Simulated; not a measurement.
**C₂H₄OSe: one molecule under many settings**

How do the results and run time of C₂H₄OSe respond when the settings are drawn wide?

Computed with an electronic-structure code, Gaussian basis. Level: the settings change from run to run.

## 1. The geometry

An earlier PBE0-D4 in a triple-zeta def2 set relaxation fixed the geometry.

SMILES `[SeH]C1CO1`, 8 atoms, charge 0, spin multiplicity 1.

Atoms are counted from 1 here; the program's logs count them from 0.

Bond lengths: Se1–C2 1.940 Å, Se1–H5 1.470 Å, C2–C3 1.458 Å, C2–O4 1.400 Å, C2–H6 1.087 Å, C3–O4 1.424 Å, C3–H7 1.087 Å, C3–H8 1.086 Å. Angles: C2–Se1–H5 93.9°, Se1–C2–C3 121.2°, Se1–C2–O4 113.7°, Se1–C2–H6 114.1°, C3–C2–O4 59.7°, C3–C2–H6 120.4°, O4–C2–H6 115.6°, C2–C3–O4 58.1°, C2–C3–H7 119.6°, C2–C3–H8 118.7°, O4–C3–H7 114.9°, O4–C3–H8 115.3°, H7–C3–H8 116.7°, C2–O4–C3 62.1°.

As a file:

| atom | x (Å) | y (Å) | z (Å) |
| --- | --- | --- | --- |
| Se1 | -0.1712 | 0.7156 | 1.8283 |
| C2 | -0.3898 | 0.3231 | -0.0589 |
| C3 | 0.6485 | -0.3704 | -0.8112 |
| O4 | 0.4803 | 1.0415 | -0.8883 |
| H5 | -0.9737 | -0.4363 | 2.2631 |
| H6 | -1.4250 | 0.2846 | -0.3868 |
| H7 | 0.3839 | -0.9123 | -1.7157 |
| H8 | 1.5390 | -0.7028 | -0.2865 |

## 2. r2SCAN0/pcseg-2

Set apart from the defaults: atoms shaken by 0.15 Å, a grid of angular degree 47, D4 dispersion.

Contents of in.yaml:

```yaml
crystal:
  periodic: [false, false, false]
  atoms:
    - {symbol: Se, position_ang: [-0.181605, 0.741232, 1.720185]}
    - {symbol: C, position_ang: [-0.392066, 0.346999, 0.138823]}
    - {symbol: C, position_ang: [0.650593, -0.723165, -0.720256]}
    - {symbol: O, position_ang: [0.459232, 1.284464, -0.964901]}
    - {symbol: H, position_ang: [-1.211439, -0.616641, 2.081958]}
    - {symbol: H, position_ang: [-1.544353, 0.308278, -0.416925]}
    - {symbol: H, position_ang: [0.485911, -1.025632, -1.679520]}
    - {symbol: H, position_ang: [1.483997, -0.654793, -0.418867]}
basis:
  gaussian: {orbitals: pcseg-2, final_grid: {core_spheres: 20, valence_spheres: 16, degree: 47}}
hamiltonian: {xc: {name: r2SCAN0}, dispersion: d4}
```

Launch:

```console
> dft run in.yaml --threads 2 --pin off --events-out ev --progress --plain --max-ram 4352MiB
```

What it wrote:

```text
Functional definition: r2SCAN0
  name "r2SCAN0"
  cite "Bursch, Neugebauer, Ehlert & Grimme, J. Chem. Phys. 156, 134105 (2022) doi:10.1063/5.0086040"
  cite "Furness, Kaplan, Ning, Perdew & Sun, J. Phys. Chem. Lett. 11, 8208 (2020) doi:10.1021/acs.jpclett.0c02405"
  cite "Furness, Kaplan, Ning, Perdew & Sun, J. Phys. Chem. Lett. 11, 9248 (2020) doi:10.1021/acs.jpclett.0c03077"
  parent r2scan
  parameter a = 0.25
  parameter k0 = 0.174
  parameter k1 = 0.065
  parameter a1 = 4.9479
  exchange = (1 - a)*r2scan_x(k0 = k0, k1 = k1, a1 = a1) + a*exact_x
  correlation = r2scan_c
1083 factors; their error is unknown
mean field evaluation 1: about -69519.2560 eV, gradient 5.3e1 eV
mean field evaluation 2: about -69449.1557 eV, gradient 1.5e2 eV
mean field evaluation 4: about -69526.2048 eV, gradient 9.9e0 eV
mean field evaluation 8: about -69526.5713 eV, gradient 1.8e-1 eV
mean field evaluation 16: about -69526.8177 eV, gradient 2.1e-3 eV
mean field -69526.81773511 eV, -2555.0634247956 hartree, gradient 2.4e-5 eV, S^2 0.000000; 0 other end points of the search recorded, 0 dependent functions left out
reference -69526.81774566 eV, -2555.0634251832 hartree; 29, 29 occupied and 160, 160 virtual orbitals, 1083 factors
Total energy: -69526.86174560 eV, -2555.0650421513 hartree
```

Wall time 2.5 s (2 threads of AMD EPYC 9R45, shared host); peak memory 0.47 GiB.

## 3. revPBE0/6-31G

Set apart from the defaults: D3(BJ) dispersion.

Contents of in.yaml:

```yaml
crystal:
  periodic: [false, false, false]
  atoms:
    - {symbol: Se, position_ang: [-0.171200, 0.715563, 1.828342]}
    - {symbol: C, position_ang: [-0.389761, 0.323150, -0.058894]}
    - {symbol: C, position_ang: [0.648491, -0.370351, -0.811231]}
    - {symbol: O, position_ang: [0.480345, 1.041494, -0.888305]}
    - {symbol: H, position_ang: [-0.973716, -0.436329, 2.263122]}
    - {symbol: H, position_ang: [-1.424984, 0.284640, -0.386823]}
    - {symbol: H, position_ang: [0.383937, -0.912342, -1.715749]}
    - {symbol: H, position_ang: [1.538988, -0.702825, -0.286462]}
basis:
  gaussian: {orbitals: 6-31G}
hamiltonian: {xc: {name: revPBE0}, dispersion: d3bj}
```

Launched as before.

What it wrote, shortened:

```text
Functional definition: revPBE0
  name "revPBE0"
  cite "Zhang & Yang, Phys. Rev. Lett. 80, 890 (1998) doi:10.1103/PhysRevLett.80.890"
  cite "Adamo & Barone, J. Chem. Phys. 110, 6158 (1999) doi:10.1063/1.478522"
  cite "Perdew, Burke & Ernzerhof, Phys. Rev. Lett. 77, 3865 (1996) doi:10.1103/PhysRevLett.77.3865"
[...]
707 factors; integrals over basis functions are off by at most 3.4e-4 eV
[...]
mean field -69516.11527480 eV, -2554.6701166337 hartree, gradient 6.8e-6 eV, S^2 0.000000; 0 other end points of the search recorded, 0 dependent functions left out
reference -69516.11529786 eV, -2554.6701174811 hartree; 29, 29 occupied and 35, 35 virtual orbitals, 707 factors
Total energy: -69516.45268037 eV, -2554.6825160594 hartree
```

Run time: 0.6 s. Hardware: 2 threads of AMD EPYC 9R45, shared host.

## 4. CCSD/cc-pVTZ

Set apart from the defaults: finite nuclei.

Changes to in.yaml since step 3:

```diff
@@ -12,3 +12,4 @@
 basis:
-  gaussian: {orbitals: 6-31G}
-hamiltonian: {xc: {name: revPBE0}, dispersion: d3bj}
+  gaussian: {orbitals: cc-pVTZ, nuclear_model: gaussian}
+hamiltonian: {xc: {name: HF}}
+correlation: {method: ccsd}
```

Launched as before.

What it wrote, shortened:

```text
Functional definition: HF
  name "HF"
  cite "Fock, Z. Phys. 61, 126 (1930) doi:10.1007/BF01340294"
  parent pbe
[...]
1121 factors; integrals over basis functions are off by at most 1.1e-3 eV
[...]
mean field -69465.09614458 eV, -2552.7951981800 hartree, gradient 2.4e-6 eV, S^2 0.000000; 0 other end points of the search recorded, 0 dependent functions left out
12 core orbitals not correlated: weight in the atoms' cores, before any rotation towards them, 1.000 or more for the frozen orbitals, at most 0.000 for the correlated occupied ones
reference -69465.09614458 eV, -2552.7951981800 hartree; 17, 17 occupied and 160, 160 virtual orbitals, 1121 factors
second order -21.54830195 eV of doubles, -0.00000000 eV of singles
cycle   1  -21.51830718 eV  change    3.0e-2 eV  update   1.0e-1
[...]
cycle   9  -22.19677243 eV  change   -2.9e-5 eV  update   3.1e-5
Total energy: -69487.29291701 eV, -2553.6109145212 hartree
```

Run time: 13 s. Hardware: 2 threads of AMD EPYC 9R45, shared host; peak memory 2.2 GiB.

T1 0.010.

## 5. B97/def2-mTZVPP

This run has high accuracy.

Changes to in.yaml since step 4:

```diff
@@ -12,4 +12,5 @@
 basis:
-  gaussian: {orbitals: cc-pVTZ, nuclear_model: gaussian}
-hamiltonian: {xc: {name: HF}}
-correlation: {method: ccsd}
+  gaussian: {orbitals: def2-mTZVPP}
+hamiltonian: {xc: {name: B97}}
+accuracy: high
+output: {forces: true}
```

Launched as before.

What it wrote, shortened:

```text
Functional definition: B97
  name "B97"
  cite "Becke, J. Chem. Phys. 107, 8554 (1997) doi:10.1063/1.475007"
[...]
      + integral(e_c_pw_opposite_spin*poly(b97_u_opposite, cos0, cos1, cos2))
2432 factors; integrals over basis functions are off by at most 5.1e-9 eV
[...]
mean field -69531.05721945 eV, -2555.2192229716 hartree, gradient 2.6e-8 eV, S^2 0.000000; 0 other end points of the search recorded, 0 dependent functions left out
[...]
reference -69531.05722129 eV, -2555.2192230391 hartree; 29, 29 occupied and 89, 89 virtual orbitals, 2432 factors
Total energy: -69531.05722129 eV, -2555.2192230391 hartree
Atom 0 at    -0.171200     0.715563     1.828342 Å, force     0.049109     0.123034     0.425428 eV/Å
Atom 1 at    -0.389761     0.323150    -0.058894 Å, force    -0.481852    -0.094746     0.077049 eV/Å
Atom 2 at     0.648491    -0.370351    -0.811231 Å, force     0.282540    -0.536745    -0.160587 eV/Å
Atom 3 at     0.480345     1.041494    -0.888305 Å, force     0.188784     0.622940    -0.280380 eV/Å
Atom 4 at    -0.973716    -0.436329     2.263122 Å, force    -0.028817    -0.031966     0.026466 eV/Å
Atom 5 at    -1.424984     0.284640    -0.386823 Å, force    -0.081236     0.005922    -0.028852 eV/Å
Atom 6 at     0.383937    -0.912342    -1.715749 Å, force    -0.000671    -0.049499    -0.073837 eV/Å
Atom 7 at     1.538988    -0.702825    -0.286462 Å, force     0.072142    -0.038941     0.014713 eV/Å
Dipole moment:    -0.162060    -0.482955    -0.067390 e Å
```

It took 8 s on 2 threads of AMD EPYC 9R45, shared host; peak memory 0.67 GiB.

Largest force 0.709 eV/Å, dipole 2.47 D.

## 6. wPBEh/6-31G

Options: multiplicity 3, coordinates scaled by 0.96, density fitting with cc-pVTZ-jkfit, finite nuclei.

Contents of in.yaml:

```yaml
crystal:
  periodic: [false, false, false]
  atoms:
    - {symbol: Se, position_ang: [-0.164352, 0.686940, 1.755208]}
    - {symbol: C, position_ang: [-0.374170, 0.310224, -0.056538]}
    - {symbol: C, position_ang: [0.622551, -0.355537, -0.778782]}
    - {symbol: O, position_ang: [0.461131, 0.999834, -0.852773]}
    - {symbol: H, position_ang: [-0.934768, -0.418876, 2.172598]}
    - {symbol: H, position_ang: [-1.367985, 0.273254, -0.371351]}
    - {symbol: H, position_ang: [0.368579, -0.875849, -1.647119]}
    - {symbol: H, position_ang: [1.477429, -0.674712, -0.275004]}
basis:
  gaussian: {orbitals: 6-31G, fitting: {mean_field: cc-pVTZ-jkfit}, nuclear_model: gaussian}
magnetization: {spin_polarized: true, initial_magnetization: 2}
hamiltonian: {xc: {name: wPBEh}}
output: {forces: true}
```

Same command.

What it wrote, shortened:

```text
Functional definition: wPBEh
  name "wPBEh"
  cite "Heyd, Scuseria & Ernzerhof, J. Chem. Phys. 118, 8207 (2003) doi:10.1063/1.1564060"
  cite "Krukau, Vydrov, Izmaylov & Scuseria, J. Chem. Phys. 125, 224106 (2006) doi:10.1063/1.2404663"
  cite "Heyd & Scuseria, J. Chem. Phys. 120, 7274 (2004) doi:10.1063/1.1668634"
  cite "Ernzerhof & Perdew, J. Chem. Phys. 109, 3313 (1998) doi:10.1063/1.476928"
  cite "Perdew, Burke & Ernzerhof, Phys. Rev. Lett. 77, 3865 (1996) doi:10.1103/PhysRevLett.77.3865"
  parent pbe
[...]
564 factors; integrals over basis functions are off by at most 3.5e-2 eV
564 factors; integrals over basis functions are off by at most 1.8e-7 eV
[...]
mean field -69503.76607071 eV, -2554.2162917540 hartree, gradient 4.4e-5 eV, S^2 2.002061; 0 other end points of the search recorded, 0 dependent functions left out
[...]
reference -69503.76609790 eV, -2554.2162927530 hartree; 30, 28 occupied and 34, 36 virtual orbitals, 564 factors
Total energy: -69503.76609790 eV, -2554.2162927530 hartree
Atom 0 at    -0.164352     0.686940     1.755208 Å, force     3.853275     5.457707     4.397414 eV/Å
Atom 1 at    -0.374170     0.310224    -0.056538 Å, force    -4.185525    -1.844034     0.298938 eV/Å
Atom 2 at     0.622551    -0.355537    -0.778782 Å, force     1.541486    -3.416714    -1.391582 eV/Å
Atom 3 at     0.461131     0.999834    -0.852773 Å, force     2.161462     5.624472    -2.196475 eV/Å
Atom 4 at    -0.934768    -0.418876     2.172598 Å, force    -2.727837    -3.611224    -0.058875 eV/Å
Atom 5 at    -1.367985     0.273254    -0.371351 Å, force    -1.999056    -0.376725    -0.536223 eV/Å
Atom 6 at     0.368579    -0.875849    -1.647119 Å, force    -0.264178    -1.131199    -1.303159 eV/Å
Atom 7 at     1.477429    -0.674712    -0.275004 Å, force     1.620374    -0.702283     0.789961 eV/Å
Dipole moment:    -0.224812    -0.584112    -0.122063 e Å
```

Run time: 0.95 s. Hardware: 2 threads of AMD EPYC 9R45, shared host.

Largest force 7.998 eV/Å, dipole 3.06 D, ⟨S²⟩ 2.002.

## 7. SPW92/ANO-RCC-VTZP

Options: finite nuclei.

Contents of in.yaml:

```yaml
crystal:
  periodic: [false, false, false]
  atoms:
    - {symbol: Se, position_ang: [-0.171200, 0.715563, 1.828342]}
    - {symbol: C, position_ang: [-0.389761, 0.323150, -0.058894]}
    - {symbol: C, position_ang: [0.648491, -0.370351, -0.811231]}
    - {symbol: O, position_ang: [0.480345, 1.041494, -0.888305]}
    - {symbol: H, position_ang: [-0.973716, -0.436329, 2.263122]}
    - {symbol: H, position_ang: [-1.424984, 0.284640, -0.386823]}
    - {symbol: H, position_ang: [0.383937, -0.912342, -1.715749]}
    - {symbol: H, position_ang: [1.538988, -0.702825, -0.286462]}
basis:
  gaussian: {orbitals: ANO-RCC-VTZP, nuclear_model: gaussian}
hamiltonian: {xc: {name: SPW92}}
```

The command is unchanged.

What it wrote:

```text
Functional definition: SPW92
  name "SPW92"
  cite "Dirac, Proc. Camb. Phil. Soc. 26, 376 (1930) doi:10.1017/S0305004100016108"
  cite "Slater, Phys. Rev. 81, 385 (1951) doi:10.1103/PhysRev.81.385"
  cite "Perdew & Wang, Phys. Rev. B 45, 13244 (1992) doi:10.1103/PhysRevB.45.13244"
  exchange = slater_x
  correlation = pw_c
1288 factors; their error is unknown
mean field evaluation 1: about -70169.5671 eV, gradient 5.8e1 eV
mean field evaluation 2: about -70136.8463 eV, gradient 1.3e2 eV
mean field evaluation 4: about -70176.8359 eV, gradient 1.7e1 eV
mean field evaluation 8: about -70177.3108 eV, gradient 1.1e-1 eV
mean field evaluation 16: about -70177.2589 eV, gradient 2.1e-4 eV
mean field -70177.25893542 eV, -2578.9666980222 hartree, gradient 3.8e-5 eV, S^2 0.000000; 0 other end points of the search recorded, 0 dependent functions left out
reference -70177.25900029 eV, -2578.9667004061 hartree; 29, 29 occupied and 160, 160 virtual orbitals, 1288 factors
Total energy: -70177.25900029 eV, -2578.9667004061 hartree
Relativity: scalar
```

It took 1.4 s on 2 threads of AMD EPYC 9R45, shared host; peak memory 0.3 GiB.

## 8. r2SCANh/pcseg-2

Set apart from the defaults: finite nuclei.

Changes to in.yaml since step 7:

```diff
@@ -12,3 +12,4 @@
 basis:
-  gaussian: {orbitals: ANO-RCC-VTZP, nuclear_model: gaussian}
-hamiltonian: {xc: {name: SPW92}}
+  gaussian: {orbitals: pcseg-2, nuclear_model: gaussian}
+hamiltonian: {xc: {name: r2SCANh}}
+output: {forces: true}
```

Launched as before.

What it wrote, shortened:

```text
Functional definition: r2SCANh
  name "r2SCANh"
  cite "Bursch, Neugebauer, Ehlert & Grimme, J. Chem. Phys. 156, 134105 (2022) doi:10.1063/5.0086040"
  cite "Furness, Kaplan, Ning, Perdew & Sun, J. Phys. Chem. Lett. 11, 8208 (2020) doi:10.1021/acs.jpclett.0c02405"
  cite "Furness, Kaplan, Ning, Perdew & Sun, J. Phys. Chem. Lett. 11, 9248 (2020) doi:10.1021/acs.jpclett.0c03077"
  parent r2scan
[...]
1052 factors; their error is unknown
[...]
mean field -69533.65915849 eV, -2555.3148424674 hartree, gradient 2.6e-5 eV, S^2 0.000000; 0 other end points of the search recorded, 0 dependent functions left out
[...]
reference -69533.65917037 eV, -2555.3148429042 hartree; 29, 29 occupied and 160, 160 virtual orbitals, 1052 factors
Total energy: -69533.65917037 eV, -2555.3148429042 hartree
Atom 0 at    -0.171200     0.715563     1.828342 Å, force    -0.016725    -0.021094     0.131634 eV/Å
Atom 1 at    -0.389761     0.323150    -0.058894 Å, force    -0.165651    -0.087914    -0.087564 eV/Å
Atom 2 at     0.648491    -0.370351    -0.811231 Å, force     0.083337    -0.257455    -0.017480 eV/Å
Atom 3 at     0.480345     1.041494    -0.888305 Å, force     0.031669     0.188363    -0.060000 eV/Å
Atom 4 at    -0.973716    -0.436329     2.263122 Å, force     0.032116     0.050747    -0.021031 eV/Å
Atom 5 at    -1.424984     0.284640    -0.386823 Å, force     0.095752     0.015650     0.028697 eV/Å
Atom 6 at     0.383937    -0.912342    -1.715749 Å, force     0.022992     0.064090     0.075402 eV/Å
Atom 7 at     1.538988    -0.702825    -0.286462 Å, force    -0.083491     0.047612    -0.049657 eV/Å
Dipole moment:    -0.163102    -0.476184    -0.078878 e Å
```

Run time: 2.7 s. Hardware: 2 threads of AMD EPYC 9R45, shared host; peak memory 0.45 GiB.

Largest force 0.271 eV/Å, dipole 2.45 D.

## 9. B2PLYP/cc-pVDZ

Options: charge +1, multiplicity 2, finite nuclei, relativity set to scalar, the search for lower states set to off.

Changes to in.yaml since step 8:

```diff
@@ -12,4 +12,7 @@
 basis:
-  gaussian: {orbitals: pcseg-2, nuclear_model: gaussian}
-hamiltonian: {xc: {name: r2SCANh}}
+  gaussian: {orbitals: cc-pVDZ, nuclear_model: gaussian}
+total_charge: 1
+magnetization: {spin_polarized: true, initial_magnetization: 1}
+hamiltonian: {xc: {name: B2PLYP}, pseudopotentials: {relativity: scalar}}
+scf: {lower_state_search: off}
 output: {forces: true}
```

Launched as before.

What it wrote, shortened:

```text
Functional definition: B2PLYP
  name "B2PLYP"
  cite "Grimme, J. Chem. Phys. 124, 034108 (2006) doi:10.1063/1.2148954"
  cite "Becke, Phys. Rev. A 38, 3098 (1988) doi:10.1103/PhysRevA.38.3098"
  cite "Lee, Yang & Parr, Phys. Rev. B 37, 785 (1988) doi:10.1103/PhysRevB.37.785"
[...]
886 factors; integrals over basis functions are off by at most 1.2e-3 eV
[...]
mean field -70101.88095117 eV, -2576.1966081940 hartree, gradient 3.1e-6 eV, S^2 0.755732; 0 other end points of the search recorded, 0 dependent functions left out
12 core orbitals not correlated: weight in the atoms' cores, before any rotation towards them, 1.000 or more for the frozen orbitals, at most 0.000 for the correlated occupied ones
reference -70101.88108872 eV, -2576.1966132487 hartree; 17, 16 occupied and 60, 61 virtual orbitals, 886 factors
second order -19.14874546 eV of doubles, -0.00000000 eV of singles
[...]
Total energy: -70107.05124999 eV, -2576.3866131710 hartree
Relativity: scalar
Atom 0 at    -0.171200     0.715563     1.828342 Å, force     0.210146    -0.036244    -0.093370 eV/Å
Atom 1 at    -0.389761     0.323150    -0.058894 Å, force    -0.463109     0.901401    -0.292838 eV/Å
Atom 2 at     0.648491    -0.370351    -0.811231 Å, force     1.070640    -0.515242    -0.362500 eV/Å
Atom 3 at     0.480345     1.041494    -0.888305 Å, force    -0.127442     0.236784     0.377659 eV/Å
Atom 4 at    -0.973716    -0.436329     2.263122 Å, force    -0.249787    -0.093841     0.148466 eV/Å
Atom 5 at    -1.424984     0.284640    -0.386823 Å, force    -0.538120    -0.114312     0.247905 eV/Å
Atom 6 at     0.383937    -0.912342    -1.715749 Å, force    -0.246332    -0.263267    -0.072267 eV/Å
Atom 7 at     1.538988    -0.702825    -0.286462 Å, force     0.344003    -0.115278     0.046944 eV/Å
Dipole moment:    -0.282222    -0.536635     0.248606 e Å
Checks for a lower state left out: starts, cluster_reference, orbital_swaps, neighbouring_geometries, increment
```

Run time: 4.1 s. Hardware: 2 threads of AMD EPYC 9R45, shared host; peak memory 0.3 GiB.

Largest force 1.242 eV/Å, ⟨S²⟩ 0.756.

## 10. wB97M-V/aug-cc-pVDZ

This run has high accuracy, the search for lower states set to light.

Changes to in.yaml since step 9:

```diff
@@ -12,7 +12,6 @@
 basis:
-  gaussian: {orbitals: cc-pVDZ, nuclear_model: gaussian}
-total_charge: 1
-magnetization: {spin_polarized: true, initial_magnetization: 1}
-hamiltonian: {xc: {name: B2PLYP}, pseudopotentials: {relativity: scalar}}
-scf: {lower_state_search: off}
+  gaussian: {orbitals: aug-cc-pVDZ}
+hamiltonian: {xc: {name: wB97M-V}}
+accuracy: high
+scf: {lower_state_search: light}
 output: {forces: true}
```

Launched as before.

What it wrote, shortened:

```text
Functional definition: wB97M-V
  name "wB97M-V"
  cite "Mardirossian & Head-Gordon, J. Chem. Phys. 144, 214110 (2016) doi:10.1063/1.4952647"
  cite "Becke, J. Chem. Phys. 107, 8554 (1997) doi:10.1063/1.475007"
  cite "Vydrov & Van Voorhis, J. Chem. Phys. 133, 244103 (2010) doi:10.1063/1.3521275"
  # Of w^i u^j: cxij and so on, Table III.
[...]
  gx(w, u) = 1 - cx + cx01*u + cx10*w
  gss(w, u) = css00 + css04*u^4 + css10*w + css20*w^2 + css43*w^4*u^3
  gos(w, u) = cos00 + cos10*w + (cos20 + cos21*u)*w^2 + (cos60 + cos61*u)*w^6
[...]
      + integral(e_c_pw_mod_opposite_spin*gos(b97_w_opposite, b97_u_opposite)) + vv10(b, c)
2791 factors; integrals over basis functions are off by at most 4.6e-9 eV
539 factors; integrals over basis functions are off by at most 2.0e-9 eV
[...]
reference -69528.78365183 eV, -2555.1356709026 hartree; 29, 29 occupied and 112, 112 virtual orbitals, 2791 factors
Total energy: -69528.78365183 eV, -2555.1356709026 hartree
Atom 0 at    -0.171200     0.715563     1.828342 Å, force     0.065636     0.076371     0.084378 eV/Å
Atom 1 at    -0.389761     0.323150    -0.058894 Å, force    -0.424346    -0.117627     0.429769 eV/Å
Atom 2 at     0.648491    -0.370351    -0.811231 Å, force     0.192075    -0.504683    -0.084218 eV/Å
Atom 3 at     0.480345     1.041494    -0.888305 Å, force     0.247732     0.683462    -0.282847 eV/Å
Atom 4 at    -0.973716    -0.436329     2.263122 Å, force    -0.022439    -0.035655    -0.000272 eV/Å
Atom 5 at    -1.424984     0.284640    -0.386823 Å, force    -0.172113     0.000578    -0.079743 eV/Å
Atom 6 at     0.383937    -0.912342    -1.715749 Å, force    -0.041440    -0.066180    -0.150116 eV/Å
Atom 7 at     1.538988    -0.702825    -0.286462 Å, force     0.154894    -0.036266     0.083049 eV/Å
Dipole moment:    -0.159065    -0.465251    -0.066049 e Å
```

Run time: 26 s. Hardware: 2 threads of AMD EPYC 9R45, shared host; peak memory 1.1 GiB.

Largest force 0.780 eV/Å, dipole 2.38 D.

## 11. The runs in one table

| level | charge | multiplicity | geometry | functions | energy (eV) | time |
| --- | --- | --- | --- | --- | --- | --- |
| r2SCAN0/pcseg-2 | 0 | 1 | shaken | 189 | -69526.862 | 2.5 s |
| revPBE0/6-31G | 0 | 1 | relaxed | 64 | -69516.453 | 0.6 s |
| CCSD/cc-pVTZ | 0 | 1 | relaxed | 189 | -69487.293 | 13 s |
| B97/def2-mTZVPP | 0 | 1 | relaxed | 118 | -69531.057 | 8 s |
| wPBEh/6-31G | 0 | 3 | scaled | 64 | -69503.766 | 0.95 s |
| SPW92/ANO-RCC-VTZP | 0 | 1 | relaxed | 189 | -70177.259 | 1.4 s |
| r2SCANh/pcseg-2 | 0 | 1 | relaxed | 189 | -69533.659 | 2.7 s |
| B2PLYP/cc-pVDZ | 1 | 2 | relaxed | 89 | -70107.051 | 4.1 s |
| wB97M-V/aug-cc-pVDZ | 0 | 1 | relaxed | 141 | -69528.784 | 26 s |

## 12. Summary of results

```
                                         quantity                      value
                                             runs                          9
                                         quickest       revPBE0/6-31G, 0.6 s
                                          slowest  wB97M-V/aug-cc-pVDZ, 26 s
spread of total energies, same state and geometry                   690.0 eV
                  dipole, same state and geometry             2.38 to 2.47 D
```

In words: wB97M-V/aug-cc-pVDZ took 43 times as long as revPBE0/6-31G. The jobs differ in tasks and options as well as level. The totals spread over 690 eV; they can't be compared across methods or bases. Some of these runs are scalar-relativistic and others not, which shifts the totals of all-electron atoms past neon by eV; core potentials, where a basis has them, take the core out of the total altogether. At the PBE0-D4/def2-TZVP geometry and in the same state, runs without warnings or point charges leave forces up to 0.78 eV/Å (wB97M-V/aug-cc-pVDZ). At that geometry and state the dipole changes by 4 % between the lowest and highest value.
